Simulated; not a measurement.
# WC (Qusongite) (101): surface energy and levels, part 3 of 4

The task, for WC (Qusongite): compute energy, relaxation and work function or band edges of the (101) face.


### 9 The slab as cut, atoms at the bulk's places

input.yaml reads:

```yaml
crystal:
  lattice:
    - [2.8835783792, 0.0, 0.0]
    - [-1.4417891896, 3.7611590321, 0.0]
    - [0.0, 0.0, 26.5154458541]
  atoms:
    - { symbol: W, position: [0.7204202014, 0.4408404028, 0.282854003] }
    - { symbol: C, position: [0.0071569017, 0.0143138033, 0.2945916244] }
    - { symbol: W, position: [0.4408404028, 0.8816808057, 0.3532797317] }
    - { symbol: C, position: [0.7275771031, 0.4551542062, 0.3650173532] }
    - { symbol: W, position: [0.1612606043, 0.3225212085, 0.4237054605] }
    - { symbol: C, position: [0.4479973045, 0.895994609, 0.435443082] }
    - { symbol: W, position: [0.8816808057, 0.7633616114, 0.4941311893] }
    - { symbol: C, position: [0.1684175059, 0.3368350118, 0.5058688107] }
    - { symbol: W, position: [0.6021010071, 0.2042020142, 0.564556918] }
    - { symbol: C, position: [0.8888377073, 0.7776754147, 0.5762945395] }
    - { symbol: W, position: [0.3225212085, 0.6450424171, 0.6349826468] }
    - { symbol: C, position: [0.6092579088, 0.2185158175, 0.6467202683] }
    - { symbol: W, position: [0.0429414099, 0.0858828199, 0.7054083756] }
    - { symbol: C, position: [0.3296781102, 0.6593562204, 0.717145997] }
basis:
  ecutwfc: 420
kpoints:
  mp_grid: { grid: [13, 9, 1] }
hamiltonian:
  xc: lda
scf:
  occupations: { method: gaussian, width: 0.1 }
output:
  forces: true
  stress: true
  eigenvalues: true
efield:
  axis: 3
  dipole_correction: true
```

Launch:

```
$ dft run input.yaml --threads 1 --pin off --max-ram 2560MiB --backend cpu --events-out ev --progress --plain --runs-dir out
```

Output:

```text
Warning: crystal.symmetry: narrowed to the stabiliser of the k-point mesh — unitary ops 2 → 1; excluded 1 operation that carries a point of the 13×9×1 mesh (shift [0, 0, 0]) off the mesh (the run samples exactly the mesh kpoints.mp_grid names, as under crystal.symmetry.detect: false, and its converged state has the mesh's symmetry, not the crystal's; ε∞, the Born charges and the force constants of a linear response (`dielectric:` by the response, `phonons.method: dfpt`) are averaged over those of the crystal's operations that the state keeps within a tolerance, where `mesh_tensors`, `unaveraged_element` or `gamma_mean_max_change_ev_ang2` stands beside them; a row that `dielectric.field_direction` solves alone is averaged likewise, with nothing beside; a Γ-centred mesh of equal divisions is mapped onto itself by every operation and keeps the whole group, as does a half-shifted one under kpoints.further_shifts: images)
Warning: RAYON_NUM_THREADS=1 ignored (pool sized by the plan → 1); use --threads N
Engine: dft, x86_64-unknown-linux-gnu
Pseudopotentials: kind: paw
Pseudopotential: W, paw, valence charge 14, recommended cutoff 420 eV (normal), W.paw
Pseudopotential: C, paw, valence charge 4, recommended cutoff 420 eV (normal), C.paw
Functional definition: SPW92
  exchange = slater_x
  correlation = pw_c
Crystal: 14 atoms, lattice volume = 287.576 Å³
Basis set: ecut = 420 eV, 5637 PW (Γ)
Bands: 77, of which v1, the nominal top of the filled ones, is band 63 counted from 1 (62 counted from 0)
Symmetry: 1 space group operations
k-points: 59 of 117 (time reversal used)
Non-local potential: W, projectors of the file, l = 0: 3, l = 1: 2, l = 2: 2, l = 3: 1
Non-local potential: C, projectors of the file, l = 0: 2, l = 1: 2, l = 2: 1
PAW form: soft (Blöchl's): semilocal exchange-correlation on the pseudo side does not see the compensation charge
PAW frozen core: W, regenerated for the run's functional, and the local potential with it (the file was generated under x = pbe(κ = 0.804, μ = 0.2195149727645171), c = pbe(β = 0.06672455060314922))
PAW frozen core: C, regenerated for the run's functional, and the local potential with it (the file was generated under x = pbe(κ = 0.804, μ = 0.2195149727645171), c = pbe(β = 0.06672455060314922))
PAW one-centre angular grid: W, 590 points (default); XC on 64 Gauss nodes
PAW one-centre angular grid: C, 110 points (default); XC on 64 Gauss nodes
Initial density: superposition of atomic densities (neutral atoms: chi_scale 0, normalization atom), corrected by the library's trained network
Initial wavefunctions: pseudopotential atomic-orbital guess
Functional: x = slater, c = lda
SCF iter   1: F=—  HF=-72607.261138 eV  |F-HF|=—  |Δ(HF+E_count)|=         —  Δρ=9.21e-3  dr2=1.17e0  ethr=1.77e-3  p=-0.049 e·Å  D=-3.08e-2 V/Å  ΔV_dip=0.82 eV  dr2_dipole=7.29e-1  V_vac-E_F(+/−)=5.23/4.41 eV  ⟨swp⟩=7.3  Hψ=20875  notcnv=0  defer=44
efield: sawtooth ramp at fractional position 0.9500 (placed from the atoms, in the widest stretch of the axis that holds none; the zero of the levels goes with the place), width 0.1000; the density the first Hamiltonian is built on has a dipole p = -0.049 e·Å; the dipole correction subtracts the counter field D = -3.08e-2 V/Å, which shifts the + side's vacuum level by +0.82 eV against the − side's; the planar-averaged density in the ramp window peaks in size at 5.9e-5 e/Å³
preconditioner: auto → LDOS  [metal: Δε(μ)=0.013 eV  Ē_g=7.737 eV  σ=0.100 eV  W_gap=0.07  n_scr=62 (ndim 8)  ℏωp=18.3 eV  f_vac=0.444  D(μ)=3.43/eV (n_scr^D=12)  β→1.0]
SCF iter   2: F=—  HF=-72607.277438 eV  |F-HF|=—  |Δ(HF+E_count)|=   1.63e-2  Δρ=8.89e-3  dr2=3.94e-1  ethr=9.32e-4  p=-0.025 e·Å  D=-1.60e-2 V/Å  ΔV_dip=0.43 eV  dr2_dipole=1.39e-2  V_vac-E_F(+/−)=4.86/4.43 eV  ⟨swp⟩=2.1  Hψ=7541  notcnv=0  defer=447
SCF iter   3: F=—  HF=-72607.204324 eV  |F-HF|=—  |Δ(HF+E_count)|=   7.31e-2  Δρ=1.56e-3  dr2=1.10e-2  ethr=3.13e-4  p=-0.032 e·Å  D=-2.02e-2 V/Å  ΔV_dip=0.54 eV  dr2_dipole=1.65e-4  V_vac-E_F(+/−)=4.98/4.44 eV  ⟨swp⟩=2.1  Hψ=6568  notcnv=0  defer=447
SCF iter   4: F=—  HF=-72607.201294 eV  |F-HF|=—  |Δ(HF+E_count)|=   3.03e-3  Δρ=5.57e-4  dr2=1.30e-3  ethr=8.73e-6  p=-0.033 e·Å  D=-2.05e-2 V/Å  ΔV_dip=0.54 eV  dr2_dipole=2.42e-4  V_vac-E_F(+/−)=5.00/4.46 eV  ⟨swp⟩=3.0  Hψ=8080  notcnv=0  defer=447
SCF iter   5: F=—  HF=-72607.201178 eV  |F-HF|=—  |Δ(HF+E_count)|=   1.16e-4  Δρ=1.74e-4  dr2=1.56e-4  ethr=1.03e-6  p=-0.032 e·Å  D=-2.03e-2 V/Å  ΔV_dip=0.54 eV  dr2_dipole=4.88e-5  V_vac-E_F(+/−)=5.00/4.46 eV  ⟨swp⟩=2.2  Hψ=6218  notcnv=0  defer=447
SCF iter   6: F=—  HF=-72607.201177 eV  |F-HF|=—  |Δ(HF+E_count)|=   1.36e-6  Δρ=5.41e-5  dr2=1.33e-5  ethr=1.24e-7  p=-0.032 e·Å  D=-2.02e-2 V/Å  ΔV_dip=0.54 eV  dr2_dipole=2.40e-6  V_vac-E_F(+/−)=5.00/4.47 eV  ⟨swp⟩=3.2  Hψ=7938  notcnv=0  defer=447
SCF iter   7: F=—  HF=-72607.201226 eV  |F-HF|=—  |Δ(HF+E_count)|=   4.93e-5  Δρ=1.67e-5  dr2=9.45e-7  ethr=1.05e-8  p=-0.032 e·Å  D=-2.02e-2 V/Å  ΔV_dip=0.53 eV  dr2_dipole=1.92e-8  V_vac-E_F(+/−)=5.00/4.47 eV  ⟨swp⟩=2.1  Hψ=6838  notcnv=0  defer=423
SCF iter   8: F=—  HF=-72607.201226 eV  |F-HF|=—  |Δ(HF+E_count)|=   1.99e-7  Δρ=6.81e-6  dr2=1.23e-7  ethr=7.94e-11  p=-0.032 e·Å  D=-2.01e-2 V/Å  ΔV_dip=0.53 eV  dr2_dipole=2.99e-10  V_vac-E_F(+/−)=5.00/4.47 eV  ⟨swp⟩=17.3  Hψ=27013  notcnv=0
SCF iter   9: F=-72607.201226 eV  HF=-72607.201226 eV  |F-HF|=6.11e-9  |Δ(HF+E_count)|=   5.24e-8  Δρ=1.75e-6  dr2=1.75e-8  ethr=7.94e-11  p=-0.032 e·Å  D=-2.01e-2 V/Å  ΔV_dip=0.53 eV  dr2_dipole=7.05e-11  V_vac-E_F(+/−)=5.00/4.47 eV  ⟨swp⟩=5.3  Hψ=16283  notcnv=0
SCF 1 converged in 9 iterations: F = -72607.201226 eV  dr2 = 1.75e-8
SCF converged after 9 iterations
Free energy (F): -72607.201226 eV
Harris-Foulkes:  -72607.201226 eV  (|F-HF|=6.11e-9)
Internal energy: -72607.184743 eV  (E = F + TS)
E sigma→0 (E₀):  -72607.192985 eV
Entropy (-TS):   -0.016483 eV (-1.177 meV/atom)
Fermi energy:    7.974847 eV
Dipole field:    D = -0.020123 V/Å  (p = -0.031980 e·Å, saw-weighted, corrected)
Work function:   Φ+ = 5.0018 eV   Φ− = 4.4681 eV
Levels:          The Fermi level and band energies are counted from a zero that moves with the ramp; work functions are not
--- Per-component energies (eV) ---
  E_band       = -1992.824436
  E_kinetic    = 3788.688206
  E_local      = -156338.668746  (includes V_loc(G=0)·N_el)
  E_nonlocal   = 230.836361
  E_hartree    = 76690.354575
  E_xc         = -2194.629581
  E_vxc        = -2094.482337  (∫ρ·V_xc dr)
  E_paw        = -58805.851384  (= ΣΔE_a)
  E_vpaw       = -959.692597  (= ΣTr[D̂ρ^β])
  E_aug_tail   = -0.000437  (compensation charges beyond the density's cutoff)
  E_efield     = 0.000322  (sawtooth field / dipole correction)
  E_vefield    = -0.218555  (∫n·V_field dr)
  E_ewald      = 64019.664042
  E_core_change = 2.421898  (= ΣΔE_core)
  E_smearing   = -0.016483  (= −TS)
  E_closure    = -0.000000  (closes the sum)
  Σ components = -72607.201226   (vs F -72607.201226, Δ=0.00e0)
--- Forces (eV/Å), atoms counted from 1 ---
  atom   1  W      0.00286686    -0.29345238     1.80799442
  atom   2  C     -0.00575234     0.13997506    -0.26624411
  atom   3  W      0.00309714     0.26566171    -0.51906138
  atom   4  C      0.00127665    -0.04852836    -0.89982939
  atom   5  W     -0.00110591    -0.00102225    -0.06563765
  atom   6  C     -0.00019487    -0.01514853    -0.04180769
  atom   7  W      0.00121320     0.01581813    -0.00251585
  atom   8  C     -0.00136024    -0.03236066    -0.02024217
  atom   9  W      0.00027274    -0.24255043    -0.04880450
  atom  10  C     -0.00051022     0.23993611    -0.08221391
  atom  11  W     -0.00968131     0.34389887     0.99871701
  atom  12  C      0.00726900    -0.53604976     0.08367833
  atom  13  W     -0.00015497    -1.04583794    -0.13350850
  atom  14  C      0.00276197     1.20965932    -0.81044102
  max |Σ_I F_I| component: 8.36e-5 eV/Å
--- Stress (GPa, compression-positive) ---
       -2.837468      -0.001571       0.004740
       -0.001571      -8.334755       0.318826
        0.004740       0.318826      -2.932484
  P = ⅓ Tr σ = -4.7016 GPa (-47.016 kbar)
--- Band table (eV; the first three rows and the last of 59) ---
  k-point 0: bands = ["-66.1933", "-66.0155", "-65.9675", "-65.9305", "-65.9093", "-65.8834", "-65.8213", "-30.7353", "-30.6035", "-30.5793", "-30.5356", "-30.5121", "-30.4265", "-30.3786", "-30.2712", "-30.2294", "-30.1249", "-30.0835", "-30.0184", "-30.0003", "-29.9937", "-29.9720", "-29.9703", "-29.9567", "-29.9077", "-29.8805", "-29.8679", "-29.8288", "-6.3863", "-5.7535", "-4.7865", "-3.8124", "-3.3577", "-3.1678", "-2.7881", "1.2299", "1.3102", "1.7681", "2.4435", "3.2117", "3.4458", "3.5895", "3.7637", "3.8790", "3.9027", "3.9694", "4.0679", "4.2044", "4.3489", "4.5759", "4.6038", "4.8052", "4.9489", "4.9977", "5.3452", "5.8235", "6.3055", "6.3242", "6.4259", "7.1189", "7.3057", "7.8583", "8.3460", "8.8672", "9.1982", "9.3528", "9.4590", "9.8031", "10.1297", "10.1778", "10.9404", "11.2252", "11.2704", "11.3608", "11.5878", "12.0407", "12.1377"]
  k-point 1: bands = ["-66.1930", "-66.0144", "-65.9653", "-65.9303", "-65.9095", "-65.8848", "-65.8231", "-30.7431", "-30.6287", "-30.5981", "-30.5448", "-30.5159", "-30.4462", "-30.3647", "-30.2872", "-30.2082", "-30.1252", "-30.0687", "-30.0265", "-30.0032", "-29.9932", "-29.9757", "-29.9617", "-29.9538", "-29.9070", "-29.8722", "-29.8585", "-29.8205", "-6.2282", "-5.6083", "-4.6586", "-3.7029", "-3.2889", "-3.0911", "-2.6789", "1.0178", "1.2677", "1.5793", "2.1188", "2.7974", "3.2793", "3.7069", "3.8412", "3.9503", "4.0403", "4.1171", "4.1816", "4.2965", "4.4963", "4.6650", "4.6762", "4.8908", "4.9613", "5.0988", "5.4990", "5.7122", "6.2837", "6.4543", "6.6070", "7.0643", "7.3591", "7.6803", "8.1071", "8.7159", "8.7663", "9.3769", "9.4292", "9.6162", "10.0931", "10.2102", "10.7638", "10.8455", "11.2147", "11.6486", "11.7585", "12.0562", "12.1617"]
  k-point 2: bands = ["-66.1921", "-66.0117", "-65.9593", "-65.9298", "-65.9104", "-65.8883", "-65.8281", "-30.7644", "-30.6821", "-30.6313", "-30.5874", "-30.5188", "-30.4750", "-30.3582", "-30.2958", "-30.1891", "-30.1118", "-30.0491", "-30.0438", "-30.0242", "-29.9858", "-29.9738", "-29.9502", "-29.9320", "-29.9043", "-29.8556", "-29.8361", "-29.8022", "-5.7751", "-5.1923", "-4.2965", "-3.4112", "-3.1598", "-2.9138", "-2.3928", "0.7613", "0.8968", "1.2348", "1.5540", "2.1829", "2.8914", "3.7354", "3.8877", "3.9773", "4.0445", "4.2838", "4.4653", "4.5062", "4.8370", "4.9474", "4.9778", "5.1330", "5.1567", "5.4019", "5.5179", "5.9045", "6.1746", "6.4662", "6.8144", "7.0020", "7.1103", "7.4921", "7.6928", "8.2796", "8.3427", "8.8946", "9.0095", "9.6485", "9.7818", "10.2525", "10.6032", "10.8187", "11.0248", "11.8103", "11.8287", "11.8552", "11.9829"]
  k-point 58: bands = ["-66.1608", "-65.9762", "-65.9169", "-65.8974", "-65.8816", "-65.8600", "-65.8034", "-30.7338", "-30.6903", "-30.6548", "-30.6257", "-30.5969", "-30.5809", "-30.5511", "-30.5197", "-30.5024", "-30.4440", "-30.3834", "-30.2961", "-30.1883", "-30.1558", "-30.1307", "-30.0897", "-30.0615", "-30.0448", "-30.0003", "-29.9651", "-29.8747", "-3.3581", "-3.2940", "-3.1871", "-3.1570", "-2.9744", "-2.5581", "-1.7178", "0.8021", "1.0110", "1.1348", "1.3299", "1.5219", "1.7763", "2.1457", "2.4717", "2.8276", "3.5717", "3.6646", "3.7752", "4.1288", "4.2374", "4.4776", "4.5983", "4.7790", "5.0624", "5.4750", "5.8550", "6.1888", "6.5611", "6.6041", "6.9583", "7.0031", "7.3395", "7.6805", "8.0884", "9.0731", "9.4835", "9.7870", "9.8698", "10.3242", "11.2021", "11.5300", "11.9462", "12.0556", "12.2409", "12.2977", "12.4855", "12.6693", "12.8889"]
```

Run time: 2.4 min. Hardware: 1 thread of Intel Xeon at 2.70GHz, shared host; peak memory 1.1 GiB.

This gives work function 5.00 eV (top face), 4.47 eV (bottom face); dipole along +c -0.032 e·Å per cell.

[end of part 3 of 4]
